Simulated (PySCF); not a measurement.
# M06-2X/cc-pVDZ run of AsF3 (arsenic trifluoride)

Aim: the vertical singlet–triplet gap of AsF3 (arsenic trifluoride) at M06-2X/cc-pVDZ, from 2 runs. 

Program for the calculation: PySCF 2.14.0.

2 further runs of the same task are left out: 2 set aside as unsound or not needed. Runs told in other sessions of the task aren't counted.

## Step 1: The molecule

AsF3: 4 atoms, total charge 0, spin state singlet. SMILES: `F[As](F)F`. Geometry: a GFN2-xTB relaxation, a rough one for these elements and not checked as a minimum.

Bond lengths: F1–As2 1.720 Å, As2–F3 1.720 Å, As2–F4 1.720 Å. Angles: F1–As2–F3 92.9°, F1–As2–F4 92.8°, F3–As2–F4 92.8°.

## Step 2: A single-point energy at M06-2X/cc-pVDZ

job.py reads:

```python
from pyscf import gto, dft

mol = gto.M(
    atom='F -0.422490 0.400770 1.336680; As -0.493240 -0.488210 -0.134190; F 1.191490 -0.833320 -0.106760; F -0.275770 0.920760 -1.095730',
    max_memory=1860,
    charge=0,
    verbose=4,
    basis='cc-pvdz',
)

ks = dft.RKS(mol)
ks.xc = 'm06-2x'
ks.grids.level = 5
ks.conv_tol = 1e-10
ks.kernel()
if not ks.converged:
    ks = ks.newton().run(ks.mo_coeff, ks.mo_occ)

e_final = ks.e_tot
print('E(%s) = %.9f' % ('M06-2X', e_final))
```

Launch:

```console
$ OMP_NUM_THREADS=1 python job.py
```

The program printed:

```text
PySCF version 2.14.0

[INPUT] num. atoms = 4
[INPUT] num. electrons = 60
[INPUT] charge = 0
[INPUT] spin (= nelec alpha-beta = 2S) = 0
[INPUT] symmetry False subgroup None
[INPUT] Mole.unit = angstrom
[INPUT] Symbol           X                Y                Z      unit          X                Y                Z       unit  Magmom
[INPUT]  1 F     -0.422490000000   0.400770000000   1.336680000000 AA   -0.798390390367   0.757345538942   2.525959116184 Bohr   0.0
[INPUT]  2 As    -0.493240000000  -0.488210000000  -0.134190000000 AA   -0.932088513680  -0.922583191274  -0.253582348655 Bohr   0.0
[INPUT]  3 F      1.191490000000  -0.833320000000  -0.106760000000 AA    2.251589780158  -1.574746574123  -0.201747161059 Bohr   0.0
[INPUT]  4 F     -0.275770000000   0.920760000000  -1.095730000000 AA   -0.521129773371   1.739984226455  -2.070629606470 Bohr   0.0

nuclear repulsion = 325.749790939984
number of shells = 21
number of NR pGTOs = 155
number of NR cGTOs = 69
basis = cc-pvdz
ecp = {}

******** <class 'pyscf.dft.rks.RKS'> ********
method = RKS
initial guess = minao
damping factor = 0
level_shift factor = 0
DIIS = <class 'pyscf.scf.diis.CDIIS'>
diis_start_cycle = 1
diis_space = 8
diis_damp = 0
SCF conv_tol = 1e-10
SCF conv_tol_grad = None
SCF max_cycles = 50
direct_scf = True
direct_scf_tol = 1e-13
XC library pyscf.dft.libxc version 7.0.0
    S. Lehtola, C. Steigemann, M. J.T. Oliveira, and M. A.L. Marques.,  SoftwareX 7, 1–5 (2018)
XC functionals = m06-2x
    Y. Zhao and D. G. Truhlar.,  Theor. Chem. Acc. 120, 215 (2008)
    Y. Zhao and D. G. Truhlar.,  Theor. Chem. Acc. 120, 215 (2008)
radial grids:
    Treutler-Ahlrichs [JCP 102, 346 (1995); DOI:10.1063/1.469408] (M4) radial grids

becke partition: Becke, JCP 88, 2547 (1988); DOI:10.1063/1.454033
pruning grids: <function nwchem_prune>
grids dens level: 5
symmetrized grids: False
atomic radii adjust function: <function treutler_atomic_radii_adjust>
small_rho_cutoff = 0
Set gradient conv threshold to 1e-05
Initial guess from minao.
tot grids = 176376
init E= -2534.82989206981
  HOMO = -0.372179060178514  LUMO = -0.0399775554468558  gap/eV = 9.03966
cycle= 1 E= -2535.23545907321  delta_E= -0.406  |g|= 0.842  |ddm|= 1.88
  HOMO = -0.387305267896806  LUMO = -0.0251245530886967  gap/eV = 9.85544
cycle= 2 E= -2535.19250760363  delta_E= 0.043  |g|= 1.03  |ddm|= 1.15
  HOMO = -0.418273835745012  LUMO = -0.00369353407575239  gap/eV = 11.28130
cycle= 3 E= -2535.36634511344  delta_E= -0.174  |g|= 0.0336  |ddm|= 0.577
  HOMO = -0.41062825370135  LUMO = 0.00554842205719318  gap/eV = 11.32474
cycle= 4 E= -2535.36663581954  delta_E= -0.000291  |g|= 0.00848  |ddm|= 0.0378
  HOMO = -0.411113740074563  LUMO = 0.00538718871037446  gap/eV = 11.33357
cycle= 5 E= -2535.36666242878  delta_E= -2.66e-05  |g|= 0.00134  |ddm|= 0.0128
  HOMO = -0.410908969476505  LUMO = 0.00543968905625504  gap/eV = 11.32942
cycle= 6 E= -2535.36666357488  delta_E= -1.15e-06  |g|= 0.000382  |ddm|= 0.00294
  HOMO = -0.410946627960969  LUMO = 0.00538193192518639  gap/eV = 11.32888
cycle= 7 E= -2535.36666365087  delta_E= -7.6e-08  |g|= 0.000217  |ddm|= 0.000756
  HOMO = -0.410942091279589  LUMO = 0.0053840183355283  gap/eV = 11.32881
cycle= 8 E= -2535.36666365917  delta_E= -8.3e-09  |g|= 6.86e-05  |ddm|= 0.000169
  HOMO = -0.410935427773668  LUMO = 0.00539133625605602  gap/eV = 11.32883
cycle= 9 E= -2535.36666366013  delta_E= -9.61e-10  |g|= 5.42e-06  |ddm|= 5.88e-05
  HOMO = -0.410934563306435  LUMO = 0.00539203461074775  gap/eV = 11.32882
cycle= 10 E= -2535.36666366016  delta_E= -2.73e-11  |g|= 5.5e-07  |ddm|= 9.39e-06
  HOMO = -0.410934674674153  LUMO = 0.00539191594127178  gap/eV = 11.32882
Extra cycle  E= -2535.36666366015  delta_E= 8.19e-12  |g|= 3.77e-07  |ddm|= 8.25e-07
converged SCF energy = -2535.36666366015
E(M06-2X) = -2535.366663660
```

Run time: 18 s. Hardware: 1 thread of Arm Neoverse V2, shared host; peak memory 0.37 GiB.

## Step 3: The triplet at the same level

run.py reads:

```python
from pyscf import gto, dft

system = gto.M(
    atom=[
    ('F', (-0.422490, 0.400770, 1.336680)),
    ('As', (-0.493240, -0.488210, -0.134190)),
    ('F', (1.191490, -0.833320, -0.106760)),
    ('F', (-0.275770, 0.920760, -1.095730)),
],
    verbose=4,
    spin=2,
    max_memory=1860,
    basis='cc-pvdz',
    charge=0,
)

myscf = dft.UKS(system)
myscf.xc = 'm06-2x'
myscf.grids.level = 5
myscf.conv_tol = 1e-10
myscf.kernel()
if not myscf.converged:
    myscf = myscf.newton().run(myscf.mo_coeff, myscf.mo_occ)

etot = myscf.e_tot
print('E = %.10f Eh' % etot)
```

Launch:

```console
$ OMP_NUM_THREADS=1 python run.py
```

The program printed:

```text
PySCF version 2.14.0

[INPUT] num. atoms = 4
[INPUT] num. electrons = 60
[INPUT] charge = 0
[INPUT] spin (= nelec alpha-beta = 2S) = 2
[INPUT] symmetry False subgroup None
[INPUT] Mole.unit = angstrom
[INPUT] Symbol           X                Y                Z      unit          X                Y                Z       unit  Magmom
[INPUT]  1 F     -0.422490000000   0.400770000000   1.336680000000 AA   -0.798390390367   0.757345538942   2.525959116184 Bohr   0.0
[INPUT]  2 As    -0.493240000000  -0.488210000000  -0.134190000000 AA   -0.932088513680  -0.922583191274  -0.253582348655 Bohr   0.0
[INPUT]  3 F      1.191490000000  -0.833320000000  -0.106760000000 AA    2.251589780158  -1.574746574123  -0.201747161059 Bohr   0.0
[INPUT]  4 F     -0.275770000000   0.920760000000  -1.095730000000 AA   -0.521129773371   1.739984226455  -2.070629606470 Bohr   0.0

nuclear repulsion = 325.749790939984
number of shells = 21
number of NR pGTOs = 155
number of NR cGTOs = 69
basis = cc-pvdz
ecp = {}

[... 33 lines left out ...]
[... the frontier-level lines of each cycle are left out ...]
[... 9 lines left out ...]
[... 11 lines left out ...]
[... 11 lines left out ...]
[... 11 lines left out ...]
[... 11 lines left out ...]
[... 11 lines left out ...]
[... 11 lines left out ...]
[... 11 lines left out ...]
[... 5 lines left out ...]

cycle= 17 E= -2535.14489603355  delta_E= -2.09e-08  |g|= 4.9e-05  |ddm|= 0.000632


cycle= 18 E= -2535.1448961167  delta_E= -8.32e-08  |g|= 4.42e-05  |ddm|= 0.00711


cycle= 19 E= -2535.14489612191  delta_E= -5.21e-09  |g|= 2.73e-05  |ddm|= 0.00191


cycle= 20 E= -2535.14489612261  delta_E= -6.97e-10  |g|= 3.66e-06  |ddm|= 8e-05


cycle= 21 E= -2535.14489612264  delta_E= -3.09e-11  |g|= 2.63e-06  |ddm|= 0.000191


Extra cycle  E= -2535.14489612264  delta_E= -4.55e-12  |g|= 2.06e-06  |ddm|= 3.97e-06
converged SCF energy = -2535.14489612264  <S^2> = 2.0066299  2S+1 = 3.0044167
E = -2535.1448961226 Eh
```

Wall time 64 s (1 thread of Arm Neoverse V2, shared host); peak memory 0.42 GiB.

## Step 4: Results

Level: M06-2X/cc-pVDZ.

| quantity | value |
| --- | --- |
| singlet: total energy | -2535.36666 Eh |
| singlet: dipole moment | 2.97 D |
| singlet: HOMO energy | -11.18 eV |
| singlet: LUMO energy | 0.15 eV |
| singlet: HOMO–LUMO gap | 11.33 eV |
| triplet: total energy | -2535.14490 Eh |
| triplet: dipole moment | 2.96 D |
| triplet: HOMO energy (highest over α and β) | -4.96 eV |
| triplet: ⟨S²⟩ | 2.007 |
| vertical energy of the triplet above the singlet | 6.035 eV |

What this shows: At this shape the triplet lies 6.03 eV (139 kcal/mol) above the singlet. Mulliken charges (singlet) run from -0.39 on F1 to +1.17 on As2.
